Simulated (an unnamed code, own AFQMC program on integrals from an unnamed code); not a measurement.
**BGeH (triplet): AFQMC on the coupled-cluster ladder at distance Ge1–B2 = 5.292 Å, cc-pVDZ**

Aim: compute BGeH (triplet) with auxiliary-field quantum Monte Carlo on the same integrals as coupled cluster, and set the energies side by side.

Computed with the unnamed code, Gaussian basis, and an in-house AFQMC program on its integrals; all values are calculated. Level: cc-pVDZ, frozen cores.

Plan: PBE (unrestricted); r2SCAN (unrestricted); PBE0 (unrestricted); B3LYP (unrestricted); wB97M-V (unrestricted); B2PLYP (unrestricted); CCSD(T) on UHF; CCSDT(Q) on UHF; Phaseless AFQMC, CISD trial on UHF; Phaseless AFQMC, single-determinant trial on UHF; Phaseless AFQMC, single-determinant trial on UHF; CCSD(T) on ROHF; CCSDT(Q) on ROHF; Phaseless AFQMC, CISD trial on ROHF; Phaseless AFQMC, CISD trial on ROHF.

10 further runs of the same task are left out: 10 that didn't finish.

**1. The system**

The geometry derives from a PBE0/def2-TZVP stationary point (not a proven minimum). One bond is set to the value named and the two fragments are kept rigid. No spin-orbit coupling is included. The filled d shell of Ge may be among the frozen orbitals whatever the setting's name suggests; the logs give the count.

3 atoms, charge 0, spin multiplicity 3.

Atoms are counted from 1 here; the program's logs count them from 0.

Bond lengths: B2–H3 1.189 Å.

**2. PBE (unrestricted)**

The input, in.yaml:

```yaml
crystal:
  periodic: [false, false, false]
  atoms:
    - {symbol: Ge, position_ang: [0.000000, 0.000000, -3.924173]}
    - {symbol: B, position_ang: [0.000000, 0.000000, 1.367827]}
    - {symbol: H, position_ang: [0.000000, 0.000000, 2.556346]}
basis:
  gaussian: {orbitals: cc-pVDZ}
magnetization: {spin_polarized: true, initial_magnetization: 2}
hamiltonian: {xc: {name: PBE}}
output: {orbitals: {seedname: orbitals}}
```

Run with:

```
dft run in.yaml --threads 1 --pin off --events-out ev --progress --plain --max-ram 1382MiB
```

Log:

```text
Functional definition: PBE
  name "PBE"
  cite "Perdew, Burke & Ernzerhof, Phys. Rev. Lett. 77, 3865 (1996) doi:10.1103/PhysRevLett.77.3865"
  parent pbe
  parameter kappa = 0.804
  parameter beta = 0.06672455060314922
  exchange = pbe_x(kappa = kappa, mu = beta*pi^2/3)
  correlation = pbe_c(beta = beta)
506 factors; integrals over basis functions are off by at most 7.2e-4 eV
mean field evaluation 1: about -57163.2863 eV, gradient 3.1e1 eV
mean field evaluation 2: about -57025.2263 eV, gradient 5.4e1 eV
mean field evaluation 4: about -57163.1185 eV, gradient 3.2e1 eV
mean field evaluation 8: about -57192.9171 eV, gradient 2.0e0 eV
mean field evaluation 16: about -57193.0506 eV, gradient 3.0e-1 eV
mean field evaluation 32: about -57174.4041 eV, gradient 2.3e1 eV
mean field evaluation 64: about -57186.3549 eV, gradient 1.2e1 eV
mean field evaluation 96: about -57193.0084 eV, gradient 1.9e-2 eV
mean field evaluation 128: about -57193.0287 eV, gradient 2.8e-1 eV
mean field evaluation 160: about -57193.0327 eV, gradient 1.8e-1 eV
mean field evaluation 192: about -57192.7926 eV, gradient 2.0e0 eV
mean field -57193.05168126 eV, -2101.8058824437 hartree, gradient 4.2e-6 eV, S^2 2.186825; 15 other end points of the search recorded, 0 dependent functions left out
reference -57193.05172104 eV, -2101.8058839052 hartree; 20, 18 occupied and 26, 28 virtual orbitals, 506 factors
Total energy: -57193.05172104 eV, -2101.8058839052 hartree
```

Wall time 12 s (1 thread of Arm Neoverse V1, shared host).

From the report: ⟨S²⟩ of the determinant 2.187 (pure triplet: 2.00).

**3. r2SCAN (unrestricted)**

in.yaml, as its differences from that of step 2:

```diff
@@ -9,3 +9,2 @@
 magnetization: {spin_polarized: true, initial_magnetization: 2}
-hamiltonian: {xc: {name: PBE}}
-output: {orbitals: {seedname: orbitals}}
+hamiltonian: {xc: {name: r2SCAN}}
```

The command is unchanged.

Log, cut to the lines that bear on the results:

```text
Functional definition: r2SCAN
  name "r2SCAN"
  cite "Furness, Kaplan, Ning, Perdew & Sun, J. Phys. Chem. Lett. 11, 8208 (2020) doi:10.1021/acs.jpclett.0c02405"
  cite "Furness, Kaplan, Ning, Perdew & Sun, J. Phys. Chem. Lett. 11, 9248 (2020) doi:10.1021/acs.jpclett.0c03077"
  parent r2scan
[...]
506 factors; integrals over basis functions are off by at most 7.2e-4 eV
[...]
mean field -57201.99753890 eV, -2102.1346366481 hartree, gradient 7.4e-6 eV, S^2 2.397319; 14 other end points of the search recorded, 0 dependent functions left out
reference -57201.99755165 eV, -2102.1346371165 hartree; 20, 18 occupied and 26, 28 virtual orbitals, 506 factors
Total energy: -57201.99755165 eV, -2102.1346371165 hartree
```

It took 37 s on 1 thread of Arm Neoverse V1, shared host.

From the report: ⟨S²⟩ of the determinant 2.397 (pure triplet: 2.00).

**4. PBE0 (unrestricted)**

in.yaml, as its differences from that of step 3:

```diff
@@ -9,2 +9,3 @@
 magnetization: {spin_polarized: true, initial_magnetization: 2}
-hamiltonian: {xc: {name: r2SCAN}}
+hamiltonian: {xc: {name: PBE0}}
+output: {orbitals: {seedname: orbitals}}
```

Launched as before.

Log, cut to the lines that bear on the results:

```text
Functional definition: PBE0
  name "PBE0"
  cite "Adamo & Barone, J. Chem. Phys. 110, 6158 (1999) doi:10.1063/1.478522"
  cite "Perdew, Burke & Ernzerhof, Phys. Rev. Lett. 77, 3865 (1996) doi:10.1103/PhysRevLett.77.3865"
  parent pbe
[...]
506 factors; integrals over basis functions are off by at most 7.2e-4 eV
[...]
mean field -57194.80962992 eV, -2101.8704858651 hartree, gradient 7.5e-6 eV, S^2 2.231035; 8 other end points of the search recorded, 0 dependent functions left out
reference -57194.80965997 eV, -2101.8704869696 hartree; 20, 18 occupied and 26, 28 virtual orbitals, 506 factors
Total energy: -57194.80965997 eV, -2101.8704869696 hartree
```

Wall time 6 s (1 thread of Arm Neoverse V1, shared host).

From the report: ⟨S²⟩ of the determinant 2.231 (pure triplet: 2.00).

**5. B3LYP (unrestricted)**

in.yaml, as its differences from that of step 4:

```diff
@@ -9,3 +9,2 @@
 magnetization: {spin_polarized: true, initial_magnetization: 2}
-hamiltonian: {xc: {name: PBE0}}
-output: {orbitals: {seedname: orbitals}}
+hamiltonian: {xc: {name: B3LYP}}
```

Launched as before.

Log, cut to the lines that bear on the results:

```text
Functional definition: B3LYP
  name "B3LYP"
  cite "Stephens, Devlin, Chabalowski & Frisch, J. Phys. Chem. 98, 11623 (1994) doi:10.1021/j100096a001"
  cite "Becke, Phys. Rev. A 38, 3098 (1988) doi:10.1103/PhysRevA.38.3098"
  cite "Lee, Yang & Parr, Phys. Rev. B 37, 785 (1988) doi:10.1103/PhysRevB.37.785"
  cite "Vosko, Wilk & Nusair, Can. J. Phys. 58, 1200 (1980) doi:10.1139/p80-159"
[...]
506 factors; integrals over basis functions are off by at most 7.2e-4 eV
[...]
mean field -57204.57384630 eV, -2102.2293141986 hartree, gradient 8.8e-6 eV, S^2 2.079721; 13 other end points of the search recorded, 0 dependent functions left out
reference -57204.57409456 eV, -2102.2293233221 hartree; 20, 18 occupied and 26, 28 virtual orbitals, 506 factors
Total energy: -57204.57409456 eV, -2102.2293233221 hartree
```

It took 8.5 s on 1 thread of Arm Neoverse V1, shared host.

From the report: ⟨S²⟩ of the determinant 2.080 (pure triplet: 2.00).

**6. wB97M-V (unrestricted)**

in.yaml, as its differences from that of step 5:

```diff
@@ -9,2 +9,3 @@
 magnetization: {spin_polarized: true, initial_magnetization: 2}
-hamiltonian: {xc: {name: B3LYP}}
+hamiltonian: {xc: {name: wB97M-V}}
+output: {orbitals: {seedname: orbitals}}
```

Same command.

Log, cut to the lines that bear on the results:

```text
Functional definition: wB97M-V
  name "wB97M-V"
  cite "Mardirossian & Head-Gordon, J. Chem. Phys. 144, 214110 (2016) doi:10.1063/1.4952647"
  cite "Becke, J. Chem. Phys. 107, 8554 (1997) doi:10.1063/1.475007"
  cite "Vydrov & Van Voorhis, J. Chem. Phys. 133, 244103 (2010) doi:10.1063/1.3521275"
  # Of w^i u^j: cxij and so on, Table III.
[...]
  gx(w, u) = 1 - cx + cx01*u + cx10*w
  gss(w, u) = css00 + css04*u^4 + css10*w + css20*w^2 + css43*w^4*u^3
  gos(w, u) = cos00 + cos10*w + (cos20 + cos21*u)*w^2 + (cos60 + cos61*u)*w^6
[...]
      + integral(e_c_pw_mod_opposite_spin*gos(b97_w_opposite, b97_u_opposite)) + vv10(b, c)
506 factors; integrals over basis functions are off by at most 7.2e-4 eV
148 factors; integrals over basis functions are off by at most 1.5e-5 eV
[...]
mean field -57199.74528830 eV, -2102.0518679651 hartree, gradient 2.6e-6 eV, S^2 2.002293; 3 other end points of the search recorded, 0 dependent functions left out
reference -57199.74532661 eV, -2102.0518693731 hartree; 20, 18 occupied and 26, 28 virtual orbitals, 506 factors
Total energy: -57199.74532661 eV, -2102.0518693731 hartree
```

It took 24 s on 1 thread of Arm Neoverse V1, shared host.

From the report: ⟨S²⟩ of the determinant 2.002 (pure triplet: 2.00).

**7. B2PLYP (unrestricted)**

in.yaml, as its differences from that of step 6:

```diff
@@ -9,3 +9,3 @@
 magnetization: {spin_polarized: true, initial_magnetization: 2}
-hamiltonian: {xc: {name: wB97M-V}}
-output: {orbitals: {seedname: orbitals}}
+hamiltonian: {xc: {name: B2PLYP}}
+correlation: {electrons: outside_noble_gas}
```

Launched as before.

Log, cut to the lines that bear on the results:

```text
Functional definition: B2PLYP
  name "B2PLYP"
  cite "Grimme, J. Chem. Phys. 124, 034108 (2006) doi:10.1063/1.2148954"
  cite "Becke, Phys. Rev. A 38, 3098 (1988) doi:10.1103/PhysRevA.38.3098"
  cite "Lee, Yang & Parr, Phys. Rev. B 37, 785 (1988) doi:10.1103/PhysRevB.37.785"
[...]
506 factors; integrals over basis functions are off by at most 7.2e-4 eV
[...]
mean field -57190.15098905 eV, -2101.6992839711 hartree, gradient 2.6e-6 eV, S^2 2.244015; 8 other end points of the search recorded, 0 dependent functions left out
15 core orbitals not correlated: weight in the atoms' cores, before any rotation towards them, 1.000 or more for the frozen orbitals, at most 0.000 for the correlated occupied ones
reference -57190.15114615 eV, -2101.6992897444 hartree; 5, 3 occupied and 26, 28 virtual orbitals, 506 factors
second order -3.26738262 eV of doubles, -0.00000000 eV of singles
Total energy: -57191.03333946 eV, -2101.7317097505 hartree
```

It took 6 s on 1 thread of Arm Neoverse V1, shared host.

From the report: ⟨S²⟩ of the determinant 2.244 (pure triplet: 2.00).

**8. CCSD(T) on UHF**

in.yaml, as its differences from that of step 7:

```diff
@@ -9,3 +9,2 @@
 magnetization: {spin_polarized: true, initial_magnetization: 2}
-hamiltonian: {xc: {name: B2PLYP}}
-correlation: {electrons: outside_noble_gas}
+correlation: {method: ccsd_t, electrons: outside_noble_gas, hamiltonian_folder: ham}
```

The command is unchanged.

Log, cut to the lines that bear on the results:

```text
Functional definition: HF
  name "HF"
  cite "Fock, Z. Phys. 61, 126 (1930) doi:10.1007/BF01340294"
  parent pbe
[...]
506 factors; integrals over basis functions are off by at most 7.2e-4 eV
[...]
mean field -57155.44110942 eV, -2100.4237194217 hartree, gradient 4.5e-6 eV, S^2 2.474235; 43 other end points of the search recorded, 0 dependent functions left out
determinant -57155.44110942 eV, -2100.4237194217 hartree, with singles and doubles -57159.11718564 eV, -2100.5588127309 hartree
determinant -57155.40056257 eV, -2100.4222293525 hartree, with singles and doubles -57159.07164302 eV, -2100.5571390705 hartree
determinant -57155.39936103 eV, -2100.4221851969 hartree, with singles and doubles -57159.07199814 eV, -2100.5571521209 hartree
determinant -57155.21504234 eV, -2100.4154116096 hartree, with singles and doubles -57159.13121991 eV, -2100.5593284809 hartree
[...]
determinant -57155.40056257 eV, -2100.4222293525 hartree, with singles and doubles -57159.12854123 eV, -2100.5592300413 hartree
determinant -57155.39936103 eV, -2100.4221851969 hartree, with singles and doubles -57159.12858260 eV, -2100.5592315617 hartree
determinant -57155.21504234 eV, -2100.4154116096 hartree, with singles and doubles -57159.13265517 eV, -2100.5593812259 hartree
determinant -57155.27281850 eV, -2100.4175348443 hartree, with singles and doubles -57159.17655326 eV, -2100.5609944511 hartree
15 core orbitals not correlated: weight in the atoms' cores, before any rotation towards them, 1.000 or more for the frozen orbitals, at most 0.000 for the correlated occupied ones
reference -57155.44110942 eV, -2100.4237194217 hartree; 5, 3 occupied and 26, 28 virtual orbitals, 506 factors
second order -2.43585697 eV of doubles, -0.00000000 eV of singles
cycle   1  -3.73129910 eV  change   -7.8e-7 eV  update   6.3e-6
perturbative correction -0.05633953 eV, -0.0020704395 hartree
Total energy: -57159.22874805 eV, -2100.5629125739 hartree
```

Wall time 23 s (1 thread of Arm Neoverse V1, shared host).

From the report: ⟨S²⟩ of the determinant 2.474 (pure triplet: 2.00); correlation -3.7876 eV; T1 0.110; largest double amplitude 0.13.

This run also writes the integrals to the folder ham.

**9. CCSDT(Q) on UHF**

in.yaml, as its differences from that of step 8:

```diff
@@ -9,2 +9,2 @@
 magnetization: {spin_polarized: true, initial_magnetization: 2}
-correlation: {method: ccsd_t, electrons: outside_noble_gas, hamiltonian_folder: ham}
+correlation: {method: ccsdt_q, electrons: outside_noble_gas}
```

Launched as before.

Log, cut to the lines that bear on the results:

```text
Functional definition: HF
  name "HF"
  cite "Fock, Z. Phys. 61, 126 (1930) doi:10.1007/BF01340294"
  parent pbe
[...]
818 factors; integrals over basis functions are off by at most 1.4e-7 eV
[...]
mean field -57155.44112060 eV, -2100.4237198325 hartree, gradient 3.1e-6 eV, S^2 2.474235; 47 other end points of the search recorded, 0 dependent functions left out
determinant -57155.44112060 eV, -2100.4237198325 hartree, with singles and doubles -57159.11718163 eV, -2100.5588125836 hartree
determinant -57155.40058032 eV, -2100.4222300050 hartree, with singles and doubles -57159.07166578 eV, -2100.5571399072 hartree
determinant -57155.39937889 eV, -2100.4221858531 hartree, with singles and doubles -57159.07201781 eV, -2100.5571528440 hartree
determinant -57155.21506021 eV, -2100.4154122665 hartree, with singles and doubles -57159.13123471 eV, -2100.5593290248 hartree
[...]
determinant -57155.39937889 eV, -2100.4221858531 hartree, with singles and doubles -57159.12859537 eV, -2100.5592320310 hartree
determinant -57155.21506021 eV, -2100.4154122665 hartree, with singles and doubles -57159.13266712 eV, -2100.5593816649 hartree
determinant -57155.27282955 eV, -2100.4175352506 hartree, with singles and doubles -57159.17656202 eV, -2100.5609947728 hartree
15 core orbitals not correlated: weight in the atoms' cores, before any rotation towards them, 1.000 or more for the frozen orbitals, at most 0.000 for the correlated occupied ones
reference -57155.44112060 eV, -2100.4237198325 hartree; 5, 3 occupied and 26, 28 virtual orbitals, 818 factors
second order -2.43586388 eV of doubles, -0.00000000 eV of singles
cycle   1  -3.10342200 eV  change   -6.7e-1 eV  update   7.8e-2
[...]
cycle  28  -3.80853527 eV  change    1.5e-8 eV  update   7.1e-7
perturbative correction -0.00218062 eV, -0.0000801364 hartree
Total energy: -57159.25183649 eV, -2100.5637610587 hartree
```

Run time: 54 s. Hardware: 1 thread of Arm Neoverse V1, shared host.

From the report: ⟨S²⟩ of the determinant 2.474 (pure triplet: 2.00); correlation -3.8107 eV; T1 0.114; largest double amplitude 0.14.

**10. Phaseless AFQMC, CISD trial on UHF**

It reads the integrals that the CCSD(T) run on this determinant wrote.

Run with:

```
afqmc ham --method phaseless --trial cisd --walkers 60 --populations 1 --least-time 40 --time-step 0.005 --steps-per-block 50 --equilibration-blocks 40 --max-blocks 300 --target-error 0.00068 --factor-cut 1e-05 --start spin_pure --seed 3088 --release-times 0.24,0.51,0.99,1.62,2.4 --release-step 0.03 --release-every 4 --taylor-order 6
```

Log:

```text
orbitals 31  electrons 5 3  factors 191 of 506
reference energy -2100.42371942 Eh
CCSD correlation -0.13712181 Eh in 24 cycles, weight of the determinant in the CISD state 0.7090
energy of the start -2100.540472 Eh
 block  time / (1/Eh)  mean weight  energy / Eh
     1     0.250  1.0003  -2100.545283
     2     0.500  0.9999  -2100.549462
     3     0.750  0.9991  -2100.552369
     4     1.000  1.0009  -2100.554486
     5     1.250  0.9997  -2100.558787
     6     1.500  0.9994  -2100.558669
     7     1.750  0.9999  -2100.560065
     8     2.000  0.9986  -2100.561032
     9     2.250  1.0007  -2100.561188
    10     2.500  0.9991  -2100.567939
    11     2.750  0.9998  -2100.566794
    16     4.000  0.9996  -2100.568247
    21     5.250  0.9989  -2100.562757
    26     6.500  1.0007  -2100.560711
    31     7.750  1.0002  -2100.561147
    36     9.000  1.0005  -2100.562693
    41    10.250  1.0004  -2100.563876
    46    11.500  1.0006  -2100.562451
    51    12.750  1.0001  -2100.565679
    56    14.000  1.0008  -2100.560452
    61    15.250  1.0000  -2100.565909
    66    16.500  0.9987  -2100.559173
    71    17.750  1.0002  -2100.563684
    76    19.000  1.0011  -2100.563546
    81    20.250  1.0006  -2100.563344
    86    21.500  1.0000  -2100.564056
    91    22.750  0.9991  -2100.560495
    96    24.000  1.0018  -2100.562595
   101    25.250  1.0001  -2100.561658
   106    26.500  0.9967  -2100.560127
   111    27.750  0.9990  -2100.560279
   116    29.000  0.9996  -2100.561469
   121    30.250  0.9991  -2100.564727
   126    31.500  0.9971  -2100.565800
   131    32.750  1.0013  -2100.560082
   136    34.000  0.9999  -2100.565772
   141    35.250  0.9999  -2100.568680
   146    36.500  1.0009  -2100.567591
   151    37.750  1.0025  -2100.564567
   156    39.000  0.9993  -2100.561088
   161    40.250  0.9987  -2100.563632
   166    41.500  1.0008  -2100.556208
   171    42.750  0.9988  -2100.564841
   176    44.000  0.9999  -2100.560572
   181    45.250  1.0015  -2100.560953
   186    46.500  1.0000  -2100.562863
   191    47.750  1.0002  -2100.560087
   196    49.000  1.0032  -2100.567211
blocks merged  error / Eh  count
     1  0.000236  160
     2  0.000291  80
     4  0.000371  40
     8  0.000388  20
    16  0.000334  10
released: time / (1/Eh)  energy / Eh  error  mean overlap
  0.24  -2100.563299  0.000409  0.9858
  0.51  -2100.562865  0.000440  1.0026
  0.99  -2100.563498  0.000571  0.9882
  1.62  -2100.562196  0.000564  1.0323
  2.40  -2100.562702  0.000839  1.0340
energy -2100.563093 +/- 0.000388 Eh
```

Energy -57159.2337 ± 0.0106 eV. Caveats: constraint bias not in the error.

**11. Phaseless AFQMC, single-determinant trial on UHF**

It reads the integrals that the CCSD(T) run on this determinant wrote.

Run with:

```
afqmc ham --method phaseless --trial hf --walkers 120 --populations 1 --least-time 40 --time-step 0.005 --steps-per-block 20 --equilibration-blocks 160 --max-blocks 600 --target-error 0.00204 --factor-cut 1e-05 --start spin_pure --seed 9228 --taylor-order 6
```

Log:

```text
orbitals 31  electrons 5 3  factors 191 of 506
reference energy -2100.42371942 Eh
CCSD correlation -0.13712181 Eh in 24 cycles, weight of the determinant in the CISD state 0.7090
energy of the start -2100.428099 Eh
 block  time / (1/Eh)  mean weight  energy / Eh
     1     0.100  1.0000  -2100.446806
     2     0.200  1.0016  -2100.461063
     3     0.300  1.0003  -2100.475600
     4     0.400  1.0005  -2100.486551
     5     0.500  1.0011  -2100.493375
     6     0.600  0.9997  -2100.504366
     7     0.700  1.0016  -2100.509200
     8     0.800  1.0002  -2100.514325
     9     0.900  1.0013  -2100.522832
    10     1.000  1.0010  -2100.525064
    15     1.500  0.9993  -2100.531850
    29     2.900  1.0003  -2100.571629
    43     4.300  1.0009  -2100.558932
    57     5.700  0.9986  -2100.555561
    71     7.100  1.0012  -2100.548242
    85     8.500  0.9994  -2100.552155
    99     9.900  1.0006  -2100.557966
   113    11.300  1.0003  -2100.572680
   127    12.700  0.9994  -2100.552337
   141    14.100  1.0003  -2100.555304
   155    15.500  1.0012  -2100.550559
   169    16.900  0.9999  -2100.544490
   183    18.300  1.0003  -2100.553856
   197    19.700  1.0011  -2100.559126
   211    21.100  1.0005  -2100.549677
   225    22.500  1.0003  -2100.558016
   239    23.900  0.9998  -2100.548347
   253    25.300  1.0008  -2100.558969
   267    26.700  0.9991  -2100.554430
   281    28.100  0.9997  -2100.551787
   295    29.500  1.0004  -2100.562590
   309    30.900  0.9990  -2100.560189
   323    32.300  1.0000  -2100.556033
   337    33.700  0.9990  -2100.568886
   351    35.100  1.0007  -2100.551788
   365    36.500  0.9986  -2100.551380
   379    37.900  1.0008  -2100.552253
   393    39.300  0.9997  -2100.549072
   407    40.700  1.0010  -2100.561561
   421    42.100  1.0002  -2100.550559
   435    43.500  1.0013  -2100.565426
   449    44.900  0.9985  -2100.547329
   463    46.300  1.0007  -2100.551664
   477    47.700  0.9993  -2100.557856
   491    49.100  1.0004  -2100.566867
   505    50.500  1.0001  -2100.566551
   519    51.900  1.0004  -2100.555610
   533    53.300  0.9997  -2100.559917
   547    54.700  0.9993  -2100.570940
blocks merged  error / Eh  count
     1  0.000403  400
     2  0.000545  200
     4  0.000722  100
     8  0.000908  50
    16  0.001067  25
    32  0.001208  12
energy -2100.556456 +/- 0.001067 Eh
```

Hardware: 1 thread of Arm Neoverse V1, shared host.

Energy -57159.0531 ± 0.0290 eV. Caveats: constraint bias not in the error.

(Continued in part 2 of 2.)
